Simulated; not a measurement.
# GeC+ (quartet): one geometry, many settings at distance Ge1–C2 = 2.340 Å

Aim: run GeC+ (quartet) at one geometry under a spread of methods and options, and see what each costs and gives.

The runs use an electronic-structure code, Gaussian basis; the settings change from run to run.

15 further runs of the same task are left out: 11 that didn't finish, 4 set aside as unsound or not needed.

## (1) The geometry

The geometry derives from a PBE0/def2-TZVP stationary point (not a proven minimum). One bond is set to the value named and the two fragments are kept rigid. No spin-orbit coupling is included. The filled d shell of Ge may be among the frozen orbitals whatever the setting's name suggests; the logs give the count.

2 atoms, charge 1, spin multiplicity 4.

Atoms are counted from 1 here; the program's logs count them from 0.

Bond lengths: Ge1–C2 2.340 Å.

Coordinates:

```xyz
2
charge 1, multiplicity 4
Ge    0.0000    0.0000    0.0000
C     0.0000    0.0000    2.3400
```

## (2) BCCD on ROHF/STO-3G

in.yaml

```yaml
crystal:
  periodic: [false, false, false]
  atoms:
    - {symbol: Ge, position_ang: [0.000000, 0.000000, 0.000000]}
    - {symbol: C, position_ang: [0.000000, 0.000000, 2.340000]}
basis:
  gaussian: {orbitals: STO-3G}
total_charge: 1
magnetization: {spin_polarized: false, initial_magnetization: 3}
correlation: {method: bccd, electrons: outside_noble_gas}
scf: {lower_state_search: full}
output: {forces: true}
```

The run is started by

```bash
> dft run in.yaml --threads 1 --pin off --events-out ev --progress --plain --max-ram 2393MiB
```

Output:

```text
Functional definition: HF
  name "HF"
  cite "Fock, Z. Phys. 61, 126 (1930) doi:10.1007/BF01340294"
  parent pbe
  exchange = exact_x
  correlation = 0
236 factors; integrals over basis functions are off by at most 2.1e-5 eV
mean field evaluation 1: about -56833.6205 eV, gradient 1.5e1 eV
mean field evaluation 2: about -56833.6319 eV, gradient 1.5e1 eV
mean field evaluation 4: about -56835.2957 eV, gradient 9.6e0 eV
mean field evaluation 8: about -56836.7242 eV, gradient 2.6e0 eV
mean field evaluation 16: about -56836.8070 eV, gradient 1.2e-5 eV
mean field evaluation 32: about -56835.5824 eV, gradient 2.7e-1 eV
mean field evaluation 64: about -56837.0236 eV, gradient 2.9e-6 eV
mean field evaluation 96: about -56837.0236 eV, gradient 2.9e-6 eV
mean field evaluation 128: about -56836.6013 eV, gradient 8.8e-3 eV
mean field evaluation 160: about -56836.6013 eV, gradient 4.6e-2 eV
mean field evaluation 192: about -56837.0123 eV, gradient 1.2e-1 eV
mean field evaluation 224: about -56837.0236 eV, gradient 4.1e-2 eV
mean field evaluation 256: about -56835.0302 eV, gradient 7.3e0 eV
mean field evaluation 288: about -56837.0236 eV, gradient 4.4e-3 eV
mean field evaluation 320: about -56835.5806 eV, gradient 2.3e-1 eV
mean field evaluation 352: about -56836.4539 eV, gradient 1.6e0 eV
mean field evaluation 384: about -56837.0236 eV, gradient 8.9e-3 eV
mean field evaluation 416: about -56835.5799 eV, gradient 9.4e-4 eV
mean field evaluation 448: about -56831.3922 eV, gradient 5.7e0 eV
mean field evaluation 480: about -56830.6083 eV, gradient 6.8e-1 eV
mean field evaluation 512: about -56835.5790 eV, gradient 9.9e-2 eV
mean field evaluation 544: about -56833.9478 eV, gradient 4.7e0 eV
mean field evaluation 576: about -56830.2304 eV, gradient 1.8e-1 eV
mean field evaluation 608: about -56828.1221 eV, gradient 3.6e-1 eV
mean field evaluation 640: about -56837.0070 eV, gradient 6.8e-1 eV
mean field evaluation 672: about -56835.2013 eV, gradient 4.6e0 eV
mean field evaluation 704: about -56830.2311 eV, gradient 2.5e-2 eV
mean field evaluation 736: about -56836.5360 eV, gradient 9.9e-5 eV
mean field -56837.02359295 eV, -2088.7220915228 hartree, gradient 2.9e-6 eV, S^2 3.750000; 21 other end points of the search recorded, 0 dependent functions left out
mean field evaluation 768: about -56833.3407 eV, gradient 9.9e0 eV
mean field evaluation 800: about -56836.6570 eV, gradient 1.5e-2 eV
mean field evaluation 832: about -56836.7212 eV, gradient 4.1e-1 eV
determinant -56837.02359295 eV, -2088.7220915228 hartree, with singles and doubles -56839.06609508 eV, -2088.7971520914 hartree
determinant -56836.80701439 eV, -2088.7141324073 hartree, with singles and doubles -56839.12250778 eV, -2088.7992252199 hartree
determinant -56836.60130103 eV, -2088.7065725807 hartree, with singles and doubles -56838.03317033 eV, -2088.7591928071 hartree
determinant -56836.53602295 eV, -2088.7041736557 hartree, with singles and doubles -56839.10069949 eV, -2088.7984237799 hartree
determinant -56835.57993075 eV, -2088.6690379153 hartree, with singles and doubles -56837.14195787 eV, -2088.7264413532 hartree
determinant -56837.02359295 eV, -2088.7220915228 hartree, with singles and doubles -56839.19406729 eV, -2088.8018549834 hartree
determinant -56836.80701439 eV, -2088.7141324073 hartree, with singles and doubles -56839.10280059 eV, -2088.7985009939 hartree
determinant -56836.53602295 eV, -2088.7041736557 hartree, with singles and doubles -56839.08782818 eV, -2088.7979507681 hartree
15 core orbitals not correlated, not the lowest: weight in the atoms' cores, before any rotation towards them, 0.975 or more for the frozen orbitals, at most 0.026 for the correlated occupied ones
reference -56836.53602295 eV, -2088.7041736557 hartree; 5, 2 occupied and 3, 6 virtual orbitals, 236 factors
second order -1.71339350 eV of doubles, -0.02848230 eV of singles
cycle   1  -2.53094910 eV  change    2.1e-2 eV  update   3.4e-2
cycle   2  -2.48274265 eV  change    4.8e-2 eV  update   1.2e-2
cycle   3  -2.46739241 eV  change    1.5e-2 eV  update   6.2e-3
cycle   4  -2.46543081 eV  change    2.0e-3 eV  update   4.9e-3
cycle   5  -2.45823365 eV  change    7.2e-3 eV  update   4.5e-3
cycle   6  -2.45232039 eV  change    5.9e-3 eV  update   3.6e-3
cycle   7  -2.44455703 eV  change    7.8e-3 eV  update   2.8e-3
cycle   8  -2.43951305 eV  change    5.0e-3 eV  update   2.2e-3
cycle   9  -2.43803602 eV  change    1.5e-3 eV  update   1.9e-3
cycle  10  -2.43084555 eV  change    7.2e-3 eV  update   1.9e-3
cycle  11  -2.42869333 eV  change    2.2e-3 eV  update   1.5e-3
cycle  12  -2.42991758 eV  change   -1.2e-3 eV  update   1.1e-3
cycle  13  -2.42896190 eV  change    9.6e-4 eV  update   6.5e-4
cycle  14  -2.42609056 eV  change    2.9e-3 eV  update   4.6e-4
cycle  15  -2.42744297 eV  change   -1.4e-3 eV  update   1.8e-4
cycle  16  -2.42585350 eV  change    1.6e-3 eV  update   1.4e-4
cycle  17  -2.42685677 eV  change   -1.0e-3 eV  update   7.1e-5
cycle  18  -2.42628976 eV  change    5.7e-4 eV  update   7.2e-5
cycle  19  -2.42635663 eV  change   -6.7e-5 eV  update   1.4e-5
cycle  20  -2.42632343 eV  change    3.3e-5 eV  update   1.3e-5
cycle  21  -2.42628503 eV  change    3.8e-5 eV  update   8.2e-6
cycle  22  -2.42628594 eV  change   -9.1e-7 eV  update   4.6e-6
cycle  23  -2.42628457 eV  change    1.4e-6 eV  update   2.9e-6
cycle  24  -2.42628555 eV  change   -9.8e-7 eV  update   1.6e-6
cycle  25  -2.42628491 eV  change    6.4e-7 eV  update   8.1e-7
cycle  26  -2.42628468 eV  change    2.4e-7 eV  update   3.5e-7
cycle  27  -2.42628469 eV  change   -1.5e-8 eV  update   1.9e-7
WARN: the results are in doubt because among natural orbitals full CI differs from the method by -0.483 eV
the calculation of the forces begins
Total energy: -56838.96230764 eV, -2088.7933379734 hartree
Atom 0 at     0.000000     0.000000     0.000000 Å, force    -0.000000     0.000000     4.646324 eV/Å
Atom 1 at     0.000000     0.000000     2.340000 Å, force     0.000000    -0.000000    -4.646324 eV/Å
Dipole moment:     0.000000    -0.000000     0.087734 e Å
In doubt: among natural orbitals full CI differs from the method by -0.483 eV
```

Run time: 2.3 s. Hardware: 1 thread of Arm Neoverse V2, shared host.

From the report: correlation -2.4263 eV; largest double amplitude 0.16. The program marks this result as in doubt; its last lines say why.

## (3) BCCD on UHF/cc-pVDZ

in.yaml

```yaml
crystal:
  periodic: [false, false, false]
  atoms:
    - {symbol: Ge, position_ang: [0.000000, 0.000000, 0.000000]}
    - {symbol: C, position_ang: [0.000000, 0.000000, 2.340000]}
basis:
  gaussian: {orbitals: cc-pVDZ}
total_charge: 1
magnetization: {spin_polarized: true, initial_magnetization: 3}
correlation: {method: bccd, electrons: outside_noble_gas}
output: {forces: true}
```

The command is unchanged.

Output:

```text
Functional definition: HF
  name "HF"
  cite "Fock, Z. Phys. 61, 126 (1930) doi:10.1007/BF01340294"
  parent pbe
  exchange = exact_x
  correlation = 0
462 factors; integrals over basis functions are off by at most 9.4e-4 eV
mean field evaluation 1: about -57487.2776 eV, gradient 1.8e1 eV
mean field evaluation 2: about -57487.2791 eV, gradient 1.8e1 eV
mean field evaluation 4: about -57490.2303 eV, gradient 2.3e0 eV
mean field evaluation 8: about -57490.5059 eV, gradient 2.2e-1 eV
mean field evaluation 16: about -57487.2776 eV, gradient 1.8e1 eV
mean field evaluation 32: about -57487.0008 eV, gradient 1.5e1 eV
mean field evaluation 64: about -57490.4674 eV, gradient 8.6e-1 eV
mean field evaluation 96: about -57490.4024 eV, gradient 6.8e-1 eV
mean field evaluation 128: about -57489.8421 eV, gradient 1.5e-3 eV
mean field evaluation 160: about -57490.4279 eV, gradient 1.2e-3 eV
mean field evaluation 192: about -57487.2563 eV, gradient 1.6e0 eV
mean field evaluation 224: about -57489.8421 eV, gradient 4.9e-3 eV
mean field evaluation 256: about -57490.4279 eV, gradient 7.3e-3 eV
mean field evaluation 288: about -57489.1647 eV, gradient 1.5e-3 eV
mean field evaluation 320: about -57487.3124 eV, gradient 7.7e-2 eV
mean field evaluation 352: about -57489.8421 eV, gradient 3.1e-6 eV
mean field evaluation 384: about -57490.4278 eV, gradient 3.9e-2 eV
mean field evaluation 416: about -57489.1647 eV, gradient 2.9e-4 eV
mean field evaluation 448: about -57489.1647 eV, gradient 6.0e-4 eV
mean field evaluation 480: about -57483.9749 eV, gradient 7.6e0 eV
mean field evaluation 512: about -57489.8399 eV, gradient 3.3e-2 eV
mean field -57490.50969585 eV, -2112.7372628552 hartree, gradient 1.8e-6 eV, S^2 3.773932; 15 other end points of the search recorded, 0 dependent functions left out
determinant -57490.50969585 eV, -2112.7372628552 hartree, with singles and doubles -57494.63436886 eV, -2112.8888417929 hartree
determinant -57490.42790227 eV, -2112.7342569969 hartree, with singles and doubles -57494.55656473 eV, -2112.8859825436 hartree
determinant -57490.34316666 eV, -2112.7311430207 hartree, with singles and doubles -57494.61450785 eV, -2112.8881119140 hartree
determinant -57489.84214855 eV, -2112.7127309446 hartree, with singles and doubles -57493.28084269 eV, -2112.8391006236 hartree
determinant -57489.16467158 eV, -2112.6878341252 hartree, with singles and doubles -57492.59642180 eV, -2112.8139486196 hartree
determinant -57488.00876832 eV, -2112.6453554640 hartree, with singles and doubles -57492.52665272 eV, -2112.8113846533 hartree
determinant -57487.31225666 eV, -2112.6197591325 hartree, with singles and doubles -57490.87512922 eV, -2112.7506922842 hartree
determinant -57490.50969585 eV, -2112.7372628552 hartree, with singles and doubles -57494.63581670 eV, -2112.8888949998 hartree
determinant -57490.42790227 eV, -2112.7342569969 hartree, with singles and doubles -57494.59027224 eV, -2112.8872212717 hartree
determinant -57490.34316666 eV, -2112.7311430207 hartree, with singles and doubles -57494.62172713 eV, -2112.8883772178 hartree
15 core orbitals not correlated: weight in the atoms' cores, before any rotation towards them, 1.000 or more for the frozen orbitals, at most 0.000 for the correlated occupied ones
reference -57490.50969585 eV, -2112.7372628552 hartree; 5, 2 occupied and 21, 24 virtual orbitals, 462 factors
second order -3.01696728 eV of doubles, -0.00000000 eV of singles
cycle   1  -4.06919340 eV  change    5.7e-2 eV  update   6.6e-2
cycle   2  -4.09443928 eV  change   -2.5e-2 eV  update   1.6e-2
cycle   3  -4.07933411 eV  change    1.5e-2 eV  update   9.3e-3
cycle   4  -4.07772432 eV  change    1.6e-3 eV  update   6.0e-3
cycle   5  -4.07637503 eV  change    1.3e-3 eV  update   4.4e-3
cycle   6  -4.07528695 eV  change    1.1e-3 eV  update   2.5e-3
cycle   7  -4.07369573 eV  change    1.6e-3 eV  update   1.2e-3
cycle   8  -4.07324982 eV  change    4.5e-4 eV  update   4.0e-4
cycle   9  -4.07322756 eV  change    2.2e-5 eV  update   2.1e-4
cycle  10  -4.07322032 eV  change    7.2e-6 eV  update   9.3e-5
cycle  11  -4.07322668 eV  change   -6.4e-6 eV  update   4.6e-5
cycle  12  -4.07323022 eV  change   -3.5e-6 eV  update   1.5e-5
cycle  13  -4.07323050 eV  change   -2.8e-7 eV  update   7.2e-6
cycle  14  -4.07323151 eV  change   -1.0e-6 eV  update   3.6e-6
cycle  15  -4.07323089 eV  change    6.2e-7 eV  update   1.8e-6
cycle  16  -4.07323113 eV  change   -2.4e-7 eV  update   8.4e-7
cycle  17  -4.07323096 eV  change    1.8e-7 eV  update   4.3e-7
cycle  18  -4.07323110 eV  change   -1.4e-7 eV  update   2.4e-7
WARN: the results are in doubt because among natural orbitals full CI differs from the method by -0.264 eV
the calculation of the forces begins
Total energy: -57494.58292694 eV, -2112.8869513371 hartree
Atom 0 at     0.000000     0.000000     0.000000 Å, force    -0.000000     0.000000     3.149417 eV/Å
Atom 1 at     0.000000     0.000000     2.340000 Å, force     0.000000    -0.000000    -3.149417 eV/Å
Dipole moment:    -0.000000     0.000000    -0.248604 e Å
In doubt: among natural orbitals full CI differs from the method by -0.264 eV
```

It took 6.5 s on 1 thread of Arm Neoverse V2, shared host.

From the report: ⟨S²⟩ of the determinant 3.774 (pure quartet: 3.75); correlation -4.0732 eV; largest double amplitude 0.11. The program marks this result as in doubt; its last lines say why.

## (4) MP2 on UHF/cc-pVDZ

in.yaml, as its differences from that of step 3:

```diff
@@ -9,3 +9,5 @@
 magnetization: {spin_polarized: true, initial_magnetization: 3}
-correlation: {method: bccd, electrons: outside_noble_gas}
+hamiltonian: {pseudopotentials: {relativity: scalar}}
+correlation: {method: mp2, electrons: outside_noble_gas}
+scf: {lower_state_search: full}
 output: {forces: true}
```

The command is unchanged.

Output:

```text
Functional definition: HF
  name "HF"
  cite "Fock, Z. Phys. 61, 126 (1930) doi:10.1007/BF01340294"
  parent pbe
  exchange = exact_x
  correlation = 0
462 factors; integrals over basis functions are off by at most 9.5e-4 eV
mean field evaluation 1: about -57953.4773 eV, gradient 1.7e1 eV
mean field evaluation 2: about -57953.4784 eV, gradient 1.7e1 eV
mean field evaluation 4: about -57956.3765 eV, gradient 2.3e0 eV
mean field evaluation 8: about -57956.6477 eV, gradient 2.2e-1 eV
mean field evaluation 16: about -57953.1552 eV, gradient 1.5e1 eV
mean field evaluation 32: about -57956.5647 eV, gradient 1.5e0 eV
mean field evaluation 64: about -57955.9654 eV, gradient 2.3e0 eV
mean field evaluation 96: about -57917.3034 eV, gradient 6.4e1 eV
mean field evaluation 128: about -57955.8428 eV, gradient 4.0e0 eV
mean field evaluation 160: about -57920.5086 eV, gradient 5.4e1 eV
mean field evaluation 192: about -57956.5879 eV, gradient 2.7e-1 eV
mean field evaluation 224: about -57950.3691 eV, gradient 3.3e0 eV
mean field -57956.65171136 eV, -2129.8676659629 hartree, gradient 2.1e-6 eV, S^2 3.774878; 18 other end points of the search recorded, 0 dependent functions left out
15 core orbitals not correlated: weight in the atoms' cores, before any rotation towards them, 1.000 or more for the frozen orbitals, at most 0.000 for the correlated occupied ones
reference -57956.65171136 eV, -2129.8676659629 hartree; 5, 2 occupied and 21, 24 virtual orbitals, 462 factors
second order -3.01155214 eV of doubles, -0.00000000 eV of singles
the calculation of the forces begins
Total energy: -57959.66326350 eV, -2129.9783384627 hartree
Relativity: scalar
Atom 0 at     0.000000     0.000000     0.000000 Å, force    -0.000000     0.000000     4.306768 eV/Å
Atom 1 at     0.000000     0.000000     2.340000 Å, force     0.000000    -0.000000    -4.306768 eV/Å
Dipole moment:     0.000000    -0.000000    -0.444309 e Å
```

Wall time 3.2 s (1 thread of Arm Neoverse V2, shared host).

From the report: ⟨S²⟩ of the determinant 3.775 (pure quartet: 3.75).

## (5) BCCD on ROHF/aug-cc-pVDZ

in.yaml

```yaml
crystal:
  periodic: [false, false, false]
  atoms:
    - {symbol: Ge, position_ang: [0.000000, 0.000000, 0.000000]}
    - {symbol: C, position_ang: [0.000000, 0.000000, 2.340000]}
basis:
  gaussian: {orbitals: aug-cc-pVDZ}
total_charge: 1
magnetization: {spin_polarized: false, initial_magnetization: 3}
correlation: {method: bccd, electrons: outside_noble_gas}
scf: {lower_state_search: full}
```

The command is unchanged.

Output:

```text
Functional definition: HF
  name "HF"
  cite "Fock, Z. Phys. 61, 126 (1930) doi:10.1007/BF01340294"
  parent pbe
  exchange = exact_x
  correlation = 0
653 factors; integrals over basis functions are off by at most 6.5e-4 eV
mean field evaluation 1: about -57487.6179 eV, gradient 1.9e1 eV
mean field evaluation 2: about -57487.6180 eV, gradient 1.9e1 eV
mean field evaluation 4: about -57489.7420 eV, gradient 8.7e0 eV
mean field evaluation 8: about -57490.4794 eV, gradient 7.4e-1 eV
mean field evaluation 16: about -57473.0053 eV, gradient 3.9e1 eV
mean field evaluation 32: about -57488.7719 eV, gradient 3.6e0 eV
mean field evaluation 64: about -57488.9831 eV, gradient 5.8e-1 eV
mean field evaluation 96: about -57488.9006 eV, gradient 1.1e0 eV
mean field evaluation 128: about -57490.3781 eV, gradient 2.7e-1 eV
mean field evaluation 160: about -57490.3784 eV, gradient 2.9e-1 eV
mean field evaluation 192: about -57490.4861 eV, gradient 5.1e-1 eV
mean field evaluation 224: about -57489.6896 eV, gradient 7.2e-1 eV
mean field evaluation 256: about -57483.9722 eV, gradient 4.8e0 eV
mean field evaluation 288: about -57483.8290 eV, gradient 3.7e-1 eV
mean field evaluation 320: about -57489.6968 eV, gradient 3.1e-3 eV
mean field evaluation 352: about -57488.9125 eV, gradient 3.4e-3 eV
mean field evaluation 384: about -57484.1037 eV, gradient 1.2e-3 eV
mean field evaluation 416: about -57489.6968 eV, gradient 1.2e-6 eV
mean field evaluation 448: about -57483.6742 eV, gradient 1.5e-2 eV
mean field evaluation 480: about -57488.9125 eV, gradient 6.7e-4 eV
mean field evaluation 512: about -57484.6872 eV, gradient 1.2e0 eV
mean field evaluation 544: about -57484.1037 eV, gradient 4.9e-4 eV
mean field evaluation 576: about -57484.6924 eV, gradient 3.5e0 eV
mean field evaluation 608: about -57488.9125 eV, gradient 5.9e-7 eV
mean field evaluation 640: about -57490.3813 eV, gradient 7.7e-2 eV
mean field evaluation 672: about -57490.4890 eV, gradient 9.9e-2 eV
mean field evaluation 704: about -57489.4858 eV, gradient 2.3e0 eV
mean field evaluation 736: about -57488.9125 eV, gradient 8.2e-4 eV
mean field evaluation 768: about -57487.2111 eV, gradient 1.9e-1 eV
mean field -57490.48924646 eV, -2112.7365113543 hartree, gradient 1.6e-6 eV, S^2 3.750000; 18 other end points of the search recorded, 0 dependent functions left out
mean field evaluation 800: about -57490.3286 eV, gradient 2.5e0 eV
mean field evaluation 832: about -57489.9187 eV, gradient 6.0e-2 eV
determinant -57490.48924646 eV, -2112.7365113543 hartree, with singles and doubles -57494.81222890 eV, -2112.8953780287 hartree
determinant -57490.38172663 eV, -2112.7325600733 hartree, with singles and doubles -57494.77568851 eV, -2112.8940351940 hartree
determinant -57490.36564022 eV, -2112.7319689087 hartree, with singles and doubles -57494.81754090 eV, -2112.8955732410 hartree
determinant -57489.69681316 eV, -2112.7073899675 hartree, with singles and doubles -57493.43002356 eV, -2112.8445829194 hartree
determinant -57488.91253401 eV, -2112.6785682403 hartree, with singles and doubles -57492.76698835 eV, -2112.8202168247 hartree
determinant -57487.21174149 eV, -2112.6160652680 hartree, with singles and doubles -57491.05765874 eV, -2112.7574001203 hartree
determinant -57490.48924646 eV, -2112.7365113543 hartree, with singles and doubles -57494.83576935 eV, -2112.8962431240 hartree
determinant -57490.38172663 eV, -2112.7325600733 hartree, with singles and doubles -57494.78341293 eV, -2112.8943190612 hartree
determinant -57490.36564022 eV, -2112.7319689087 hartree, with singles and doubles -57494.81510749 eV, -2112.8954838149 hartree
determinant -57490.48924646 eV, -2112.7365113543 hartree, with singles and doubles -57494.83866282 eV, -2112.8963494572 hartree
determinant -57490.38172663 eV, -2112.7325600733 hartree, with singles and doubles -57494.81006512 eV, -2112.8952985113 hartree
determinant -57490.36564022 eV, -2112.7319689087 hartree, with singles and doubles -57494.82434272 eV, -2112.8958232034 hartree
15 core orbitals not correlated: weight in the atoms' cores, before any rotation towards them, 1.000 or more for the frozen orbitals, at most 0.000 for the correlated occupied ones
reference -57490.48924646 eV, -2112.7365113543 hartree; 5, 2 occupied and 39, 42 virtual orbitals, 653 factors
second order -3.31823752 eV of doubles, -0.05460321 eV of singles
cycle   1  -4.30167140 eV  change    4.8e-2 eV  update   6.0e-2
cycle   2  -4.32211634 eV  change   -2.0e-2 eV  update   1.3e-2
cycle   3  -4.31198114 eV  change    1.0e-2 eV  update   7.1e-3
cycle   4  -4.31015913 eV  change    1.8e-3 eV  update   3.8e-3
cycle   5  -4.31069701 eV  change   -5.4e-4 eV  update   2.5e-3
cycle   6  -4.30994107 eV  change    7.6e-4 eV  update   1.6e-3
cycle   7  -4.30956332 eV  change    3.8e-4 eV  update   7.4e-4
cycle   8  -4.30907096 eV  change    4.9e-4 eV  update   3.5e-4
cycle   9  -4.30899578 eV  change    7.5e-5 eV  update   1.5e-4
cycle  10  -4.30894426 eV  change    5.2e-5 eV  update   6.8e-5
cycle  11  -4.30893928 eV  change    5.0e-6 eV  update   2.9e-5
cycle  12  -4.30893371 eV  change    5.6e-6 eV  update   1.1e-5
cycle  13  -4.30893607 eV  change   -2.4e-6 eV  update   4.6e-6
WARN: the results are in doubt because among natural orbitals full CI differs from the method by -0.235 eV
Total energy: -57494.79818254 eV, -2112.8948618343 hartree
In doubt: among natural orbitals full CI differs from the method by -0.235 eV
```

It took 17 s on 1 thread of Arm Neoverse V2, shared host.

From the report: correlation -4.3089 eV; largest double amplitude 0.10. The program marks this result as in doubt; its last lines say why.

(Part 1 of 2 ends here.)
